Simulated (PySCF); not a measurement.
# TeCl: basis, grid and Hamiltonian, part 3 of 4

PySCF 2.14.0; each run moves one setting of the base script, with the edits that it forces.

### 4 X2c-svpall (core potential off, X2C on)

Variant 2 changes basis set: crenbl → x2c-svpall; core potential: on → off; spin-free X2C: off → on. The core potential changes with it: totals don't compare.

input.py reads:

```python
from pyscf import gto, dft
from pyscf.geomopt.geometric_solver import optimize

mol = gto.M(
    atom='Te 0 0 0; Cl 0 0 2.29',
    basis='x2c-svpall',
    charge=0,
    spin=1,
    verbose=4,
)
mf = dft.UKS(mol, xc='b3pw91')
mf = mf.sfx2c1e()
mf.kernel()
mol_eq = optimize(mf, maxsteps=30)
print('optimised geometry (angstrom)')
print(mol_eq.tostring('raw'))
print('orbital energies (hartree):', [e[max(0, n-3):n+3].round(4) for e, n in zip(mf.mo_energy, mol.nelec)])
```

On the command line:

```console
$ python input.py
```

What it wrote:

```text
[... 14 set-up lines left out, the same as in an earlier log ...]
number of shells = 6
number of NR pGTOs = 141
number of NR cGTOs = 54
basis = x2c-svpall
[... 2 set-up lines left out, the same as in an earlier log ...]
******** <class 'pyscf.x2c.sfx2c1e.sfX2C1eUKS'> ********
method = sfX2C1eUKS
[... 27 set-up lines left out, the same as in an earlier log ...]
******** <class 'pyscf.x2c.sfx2c1e.SpinFreeX2CHelper'> ********
approx = 1e
xuncontract = 1
[... 2 set-up lines left out, the same as in an earlier log ...]
init E= -7254.69849812317
[... the frontier-level lines of each cycle are left out ...]

cycle= 1 E= -7254.70630750378  delta_E= -0.00781  |g|= 0.117  |ddm|= 1.48
cycle= 2 E= -7254.69556014113  delta_E= 0.0107  |g|= 0.17  |ddm|= 0.37
cycle= 3 E= -7254.71504829774  delta_E= -0.0195  |g|= 0.0213  |ddm|= 0.26
cycle= 4 E= -7254.71535875244  delta_E= -0.00031  |g|= 0.00389  |ddm|= 0.0417
cycle= 5 E= -7254.71537015716  delta_E= -1.14e-05  |g|= 0.00135  |ddm|= 0.0076
cycle= 6 E= -7254.71537161586  delta_E= -1.46e-06  |g|= 0.00037  |ddm|= 0.0026
cycle= 7 E= -7254.7153718054  delta_E= -1.9e-07  |g|= 5.45e-05  |ddm|= 0.00113
cycle= 8 E= -7254.71537181247  delta_E= -7.06e-09  |g|= 1.19e-05  |ddm|= 0.000251
cycle= 9 E= -7254.71537181266  delta_E= -1.94e-10  |g|= 4.14e-06  |ddm|= 3.22e-05
Extra cycle  E= -7254.71537181269  delta_E= -3e-11  |g|= 4.18e-06  |ddm|= 1.61e-05
converged SCF energy = -7254.71537181269  <S^2> = 0.75200799  2S+1 = 2.002007
Create scanner for <class 'pyscf.grad.uks.Gradients'>
Create scanner for <class 'pyscf.x2c.sfx2c1e.sfX2C1eUKS'>
input.py

Current date and time:

#|     Arguments passed to driver run_optimizer():      |#
logIni                    <dir>
maxiter                   30
----------------------------------------------------------
Custom engine selected.
Bonds will be generated from interatomic distances less than 1.20 times sum of covalent radii
6 internal coordinates being used (instead of 6 Cartesians)
Internal coordinate system (atoms numbered from 1):
Distance 1-2
Translation-X 1-2
Translation-Y 1-2
Translation-Z 1-2
Rotation-A 1-2
Rotation-B 1-2
Rotation-C 1-2
> ===== Optimization Info: ====
> Job type: Energy minimization
> Maximum number of optimization cycles: 30
> Initial / maximum trust radius (Angstrom): 0.100 / 0.300
> Convergence Criteria:
> Will converge when all 5 criteria are reached:
>  |Delta-E| < 1.00e-06
>  RMS-Grad  < 3.00e-04
>  Max-Grad  < 4.50e-04
>  RMS-Disp  < 1.20e-03
>  Max-Disp  < 1.80e-03
> === End Optimization Info ===

Geometry optimization cycle 1
Cartesian coordinates (Angstrom)
 Atom        New coordinates             dX        dY        dZ
  Te   0.000000   0.000000   0.000000    0.000000  0.000000  0.000000
  Cl   0.000000   0.000000   2.290000    0.000000  0.000000  0.000000

WARN: Mole.unit (angstrom) is changed to Bohr

New geometry
   1 Te     0.000000000000   0.000000000000   0.000000000000 AA    0.000000000000   0.000000000000   0.000000000000 Bohr
   2 Cl     0.000000000000   0.000000000000   2.290000000000 AA    0.000000000000   0.000000000000   4.327472825254 Bohr

******** <class 'pyscf.scf.hf.sfX2C1eUKS_Scanner'> ********
method = sfX2C1eUKS_Scanner
initial guess = minao
damping factor = 0
level_shift factor = 0
DIIS = <class 'pyscf.scf.diis.CDIIS'>
diis_start_cycle = 1
diis_space = 8
diis_damp = 0
SCF conv_tol = 1e-09
SCF conv_tol_grad = None
SCF max_cycles = 50
direct_scf = True
direct_scf_tol = 1e-13
number electrons alpha = 35  beta = 34
XC library pyscf.dft.libxc version 7.0.0
    S. Lehtola, C. Steigemann, M. J.T. Oliveira, and M. A.L. Marques.,  SoftwareX 7, 1–5 (2018)
XC functionals = b3pw91
    A. D. Becke.,  J. Chem. Phys. 98, 5648 (1993)
radial grids:
    Treutler-Ahlrichs [JCP 102, 346 (1995); DOI:10.1063/1.469408] (M4) radial grids

becke partition: Becke, JCP 88, 2547 (1988); DOI:10.1063/1.454033
pruning grids: <function nwchem_prune>
grids dens level: 3
symmetrized grids: False
atomic radii adjust function: <function treutler_atomic_radii_adjust>
small_rho_cutoff = 0

******** <class 'pyscf.x2c.sfx2c1e.SpinFreeX2CHelper'> ********
approx = 1e
xuncontract = 1
Set gradient conv threshold to 3.16228e-05
tot grids = 40840
init E= -7254.71537181269
cycle= 1 E= -7254.71537181266  delta_E= 2.55e-11  |g|= 6.66e-06  |ddm|= 1.66e-05
Extra cycle  E= -7254.71537181262  delta_E= 4.73e-11  |g|= 1.08e-05  |ddm|= 2.57e-05
converged SCF energy = -7254.71537181262  <S^2> = 0.7520081  2S+1 = 2.0020071

******** <class 'pyscf.grad.rhf.Gradients_Scanner'> for <class 'pyscf.scf.hf.sfX2C1eUKS_Scanner'> ********
unit = Eh/Bohr
grid_response = False
--------------- sfX2C1eUKS_Scanner gradients ---------------
         x                y                z
0 Te     0.0000000000     0.0000000000     0.0223321982
1 Cl    -0.0000000000    -0.0000000000    -0.0223034718
----------------------------------------------
cycle 1: E = -7254.71537181  dE = -7254.72  norm(grad) = 0.0315622
Step    0 : Gradient = 2.232e-02/2.233e-02 (rms/max) Energy = -7254.7153718126
Hessian Eigenvalues: 5.00000e-02 5.00000e-02 5.00000e-02 ... 5.00000e-02 5.00000e-02 1.50324e-01

Geometry optimization cycle 2
Cartesian coordinates (Angstrom)
 Atom        New coordinates             dX        dY        dZ
  Te  -0.000000  -0.000000  -0.039586   -0.000000 -0.000000 -0.039586
  Cl   0.000000   0.000000   2.328978    0.000000  0.000000  0.038978
New geometry
   1 Te    -0.000000000057  -0.000000000035  -0.039586197501 AA   -0.000000000109  -0.000000000066  -0.074807071589 Bohr
   2 Cl     0.000000000057   0.000000000034   2.328978143094 AA    0.000000000107   0.000000000063   4.401130840545 Bohr

******** <class 'pyscf.scf.hf.sfX2C1eUKS_Scanner'> ********
method = sfX2C1eUKS_Scanner
initial guess = minao
damping factor = 0
level_shift factor = 0
DIIS = <class 'pyscf.scf.diis.CDIIS'>
diis_start_cycle = 1
diis_space = 8
diis_damp = 0
SCF conv_tol = 1e-09
SCF conv_tol_grad = None
SCF max_cycles = 50
direct_scf = True
direct_scf_tol = 1e-13
number electrons alpha = 35  beta = 34
XC library pyscf.dft.libxc version 7.0.0
    S. Lehtola, C. Steigemann, M. J.T. Oliveira, and M. A.L. Marques.,  SoftwareX 7, 1–5 (2018)
XC functionals = b3pw91
    A. D. Becke.,  J. Chem. Phys. 98, 5648 (1993)
radial grids:
    Treutler-Ahlrichs [JCP 102, 346 (1995); DOI:10.1063/1.469408] (M4) radial grids

becke partition: Becke, JCP 88, 2547 (1988); DOI:10.1063/1.454033
pruning grids: <function nwchem_prune>
grids dens level: 3
symmetrized grids: False
atomic radii adjust function: <function treutler_atomic_radii_adjust>
small_rho_cutoff = 0

******** <class 'pyscf.x2c.sfx2c1e.SpinFreeX2CHelper'> ********
approx = 1e
xuncontract = 1
Set gradient conv threshold to 3.16228e-05
tot grids = 40840
init E= -7254.69743903879
cycle= 1 E= -7254.71634964265  delta_E= -0.0189  |g|= 0.0217  |ddm|= 0.0814
cycle= 2 E= -7254.71613448096  delta_E= 0.000215  |g|= 0.0278  |ddm|= 0.0721
cycle= 3 E= -7254.71669220879  delta_E= -0.000558  |g|= 0.00573  |ddm|= 0.0451
cycle= 4 E= -7254.716713109  delta_E= -2.09e-05  |g|= 0.000372  |ddm|= 0.00821
cycle= 5 E= -7254.71671326591  delta_E= -1.57e-07  |g|= 0.000129  |ddm|= 0.000994
cycle= 6 E= -7254.71671329017  delta_E= -2.43e-08  |g|= 3.61e-05  |ddm|= 0.000379
cycle= 7 E= -7254.7167132929  delta_E= -2.73e-09  |g|= 6.28e-06  |ddm|= 0.000155
cycle= 8 E= -7254.716713293  delta_E= -1e-10  |g|= 2.28e-06  |ddm|= 2.79e-05
Extra cycle  E= -7254.716713293  delta_E= -7.28e-12  |g|= 2.29e-06  |ddm|= 8.21e-06
converged SCF energy = -7254.716713293  <S^2> = 0.7521355  2S+1 = 2.0021344

******** <class 'pyscf.grad.rhf.Gradients_Scanner'> for <class 'pyscf.scf.hf.sfX2C1eUKS_Scanner'> ********
unit = Eh/Bohr
grid_response = False
--------------- sfX2C1eUKS_Scanner gradients ---------------
         x                y                z
0 Te    -0.0000000000    -0.0000000000    -0.0028158801
1 Cl     0.0000000000     0.0000000000     0.0028346381
----------------------------------------------
cycle 2: E = -7254.71671329  dE = -0.00134148  norm(grad) = 0.00399554
Step    1 : Displace = 3.928e-02/3.928e-02 (rms/max) Trust = 1.000e-01 (=) Grad = 2.825e-03/2.835e-03 (rms/max) E (change) = -7254.7167132930 (-1.341e-03) Quality = 0.810
Hessian Eigenvalues: 4.99996e-02 5.00000e-02 5.00000e-02 ... 5.00000e-02 5.00000e-02 1.69354e-01

Geometry optimization cycle 3
Cartesian coordinates (Angstrom)
 Atom        New coordinates             dX        dY        dZ
  Te  -0.000000   0.000000  -0.035348    0.000000  0.000000  0.004238
  Cl   0.000000  -0.000000   2.324388   -0.000000 -0.000000 -0.004590
New geometry
   1 Te    -0.000000000046   0.000000000002  -0.035348468481 AA   -0.000000000088   0.000000000004  -0.066798924352 Bohr
   2 Cl     0.000000000045  -0.000000000003   2.324387974030 AA    0.000000000084  -0.000000000006   4.392456678149 Bohr

******** <class 'pyscf.scf.hf.sfX2C1eUKS_Scanner'> ********
method = sfX2C1eUKS_Scanner
initial guess = minao
damping factor = 0
level_shift factor = 0
DIIS = <class 'pyscf.scf.diis.CDIIS'>
diis_start_cycle = 1
diis_space = 8
diis_damp = 0
SCF conv_tol = 1e-09
SCF conv_tol_grad = None
SCF max_cycles = 50
direct_scf = True
direct_scf_tol = 1e-13
number electrons alpha = 35  beta = 34
XC library pyscf.dft.libxc version 7.0.0
    S. Lehtola, C. Steigemann, M. J.T. Oliveira, and M. A.L. Marques.,  SoftwareX 7, 1–5 (2018)
XC functionals = b3pw91
    A. D. Becke.,  J. Chem. Phys. 98, 5648 (1993)
radial grids:
    Treutler-Ahlrichs [JCP 102, 346 (1995); DOI:10.1063/1.469408] (M4) radial grids

becke partition: Becke, JCP 88, 2547 (1988); DOI:10.1063/1.454033
pruning grids: <function nwchem_prune>
grids dens level: 3
symmetrized grids: False
atomic radii adjust function: <function treutler_atomic_radii_adjust>
small_rho_cutoff = 0

******** <class 'pyscf.x2c.sfx2c1e.SpinFreeX2CHelper'> ********
approx = 1e
xuncontract = 1
Set gradient conv threshold to 3.16228e-05
tot grids = 40840
init E= -7254.71907858143
cycle= 1 E= -7254.71673598055  delta_E= 0.00234  |g|= 0.00246  |ddm|= 0.00881
cycle= 2 E= -7254.71673362354  delta_E= 2.36e-06  |g|= 0.00307  |ddm|= 0.00798
cycle= 3 E= -7254.71674031117  delta_E= -6.69e-06  |g|= 0.000624  |ddm|= 0.00494
cycle= 4 E= -7254.71674056012  delta_E= -2.49e-07  |g|= 4.04e-05  |ddm|= 0.000905
cycle= 5 E= -7254.71674056203  delta_E= -1.91e-09  |g|= 1.35e-05  |ddm|= 0.000107
cycle= 6 E= -7254.7167405623  delta_E= -2.72e-10  |g|= 3.86e-06  |ddm|= 4e-05
Extra cycle  E= -7254.71674056232  delta_E= -2.27e-11  |g|= 3.29e-06  |ddm|= 1.32e-05
converged SCF energy = -7254.71674056232  <S^2> = 0.75211731  2S+1 = 2.0021162

******** <class 'pyscf.grad.rhf.Gradients_Scanner'> for <class 'pyscf.scf.hf.sfX2C1eUKS_Scanner'> ********
unit = Eh/Bohr
grid_response = False
--------------- sfX2C1eUKS_Scanner gradients ---------------
         x                y                z
0 Te    -0.0000000000     0.0000000000    -0.0003907502
1 Cl     0.0000000000    -0.0000000000     0.0004110558
----------------------------------------------
cycle 3: E = -7254.71674056  dE = -2.72693e-05  norm(grad) = 0.000567144
Step    2 : Displace = 4.414e-03/4.414e-03 (rms/max) Trust = 1.414e-01 (+) Grad = 4.010e-04/4.111e-04 (rms/max) E (change) = -7254.7167405623 (-2.727e-05) Quality = 1.157
Hessian Eigenvalues: 4.99799e-02 5.00000e-02 5.00000e-02 ... 5.00000e-02 5.00000e-02 1.45359e-01

Geometry optimization cycle 4
Cartesian coordinates (Angstrom)
 Atom        New coordinates             dX        dY        dZ
  Te  -0.000000  -0.000000  -0.034865    0.000000 -0.000000  0.000484
  Cl   0.000000   0.000000   2.323410   -0.000000  0.000000 -0.000978
New geometry
   1 Te    -0.000000000023  -0.000000000063  -0.034864563397 AA   -0.000000000043  -0.000000000119  -0.065884476274 Bohr
   2 Cl     0.000000000020   0.000000000062   2.323410422669 AA    0.000000000039   0.000000000117   4.390609373805 Bohr

******** <class 'pyscf.scf.hf.sfX2C1eUKS_Scanner'> ********
method = sfX2C1eUKS_Scanner
initial guess = minao
damping factor = 0
level_shift factor = 0
DIIS = <class 'pyscf.scf.diis.CDIIS'>
diis_start_cycle = 1
diis_space = 8
diis_damp = 0
SCF conv_tol = 1e-09
SCF conv_tol_grad = None
SCF max_cycles = 50
direct_scf = True
direct_scf_tol = 1e-13
number electrons alpha = 35  beta = 34
XC library pyscf.dft.libxc version 7.0.0
    S. Lehtola, C. Steigemann, M. J.T. Oliveira, and M. A.L. Marques.,  SoftwareX 7, 1–5 (2018)
XC functionals = b3pw91
    A. D. Becke.,  J. Chem. Phys. 98, 5648 (1993)
radial grids:
    Treutler-Ahlrichs [JCP 102, 346 (1995); DOI:10.1063/1.469408] (M4) radial grids

becke partition: Becke, JCP 88, 2547 (1988); DOI:10.1063/1.454033
pruning grids: <function nwchem_prune>
grids dens level: 3
symmetrized grids: False
atomic radii adjust function: <function treutler_atomic_radii_adjust>
small_rho_cutoff = 0

******** <class 'pyscf.x2c.sfx2c1e.SpinFreeX2CHelper'> ********
approx = 1e
xuncontract = 1
Set gradient conv threshold to 3.16228e-05
tot grids = 40840
init E= -7254.71712681345
cycle= 1 E= -7254.71674101492  delta_E= 0.000386  |g|= 0.000409  |ddm|= 0.00147
cycle= 2 E= -7254.71674094698  delta_E= 6.79e-08  |g|= 0.000514  |ddm|= 0.00133
cycle= 3 E= -7254.71674113515  delta_E= -1.88e-07  |g|= 0.000103  |ddm|= 0.000827
cycle= 4 E= -7254.71674114197  delta_E= -6.81e-09  |g|= 6.69e-06  |ddm|= 0.00015
cycle= 5 E= -7254.71674114202  delta_E= -5.37e-11  |g|= 2.3e-06  |ddm|= 1.8e-05
Extra cycle  E= -7254.71674114203  delta_E= -2.73e-12  |g|= 2.76e-06  |ddm|= 9.49e-06
converged SCF energy = -7254.71674114203  <S^2> = 0.75211421  2S+1 = 2.0021131

******** <class 'pyscf.grad.rhf.Gradients_Scanner'> for <class 'pyscf.scf.hf.sfX2C1eUKS_Scanner'> ********
unit = Eh/Bohr
grid_response = False
--------------- sfX2C1eUKS_Scanner gradients ---------------
         x                y                z
0 Te     0.0000000000     0.0000000000     0.0000197509
1 Cl    -0.0000000000    -0.0000000000     0.0000008459
----------------------------------------------
cycle 4: E = -7254.71674114  dE = -5.79704e-07  norm(grad) = 1.9769e-05
Step    3 : Displace = 7.307e-04/7.307e-04 (rms/max) Trust = 2.000e-01 (+) Grad = 1.398e-05/1.975e-05 (rms/max) E (change) = -7254.7167411420 (-5.797e-07) Quality = 1.038
Hessian Eigenvalues: 4.99799e-02 5.00000e-02 5.00000e-02 ... 5.00000e-02 5.00000e-02 1.45359e-01
Converged! =D

    #| If this code has benefited your research, please support us by citing: |#
    #| Wang, L.-P.; Song, C.C. (2016) "Geometry optimization made simple with |#
    #| translation and rotation coordinates", J. Chem, Phys. 144, 214108.     |#
    #|                                     |#
optimised geometry (angstrom)
Te         -0.00000000       -0.00000000       -0.03486456
Cl          0.00000000        0.00000000        2.32341042
orbital energies (hartree): [array([-0.3534, -0.264 , -0.2311, -0.0891,  0.1646,  0.2721]), array([-0.3508, -0.3469, -0.2209, -0.1634, -0.0781,  0.1809])]
```

Wall time 35 s (1 thread, shared host).

Result: at the starting geometry E(SCF) = -7254.715372 Eh, 9 cycles, ⟨S²⟩ = 0.752, optimised bond 2.358 Å in 4 steps; the optimisation lowers the energy by 0.037 eV.

Step by step:

```csv
step,energy from step 1 (hartree)
1,0.000000
2,-0.001341
3,-0.001369
4,-0.001369
```

The bond:

```csv
bond,before (Å),after (Å),change (Å)
Te1–Cl2,2.290,2.358,+0.068
```

(Part 3 of 4 ends here.)
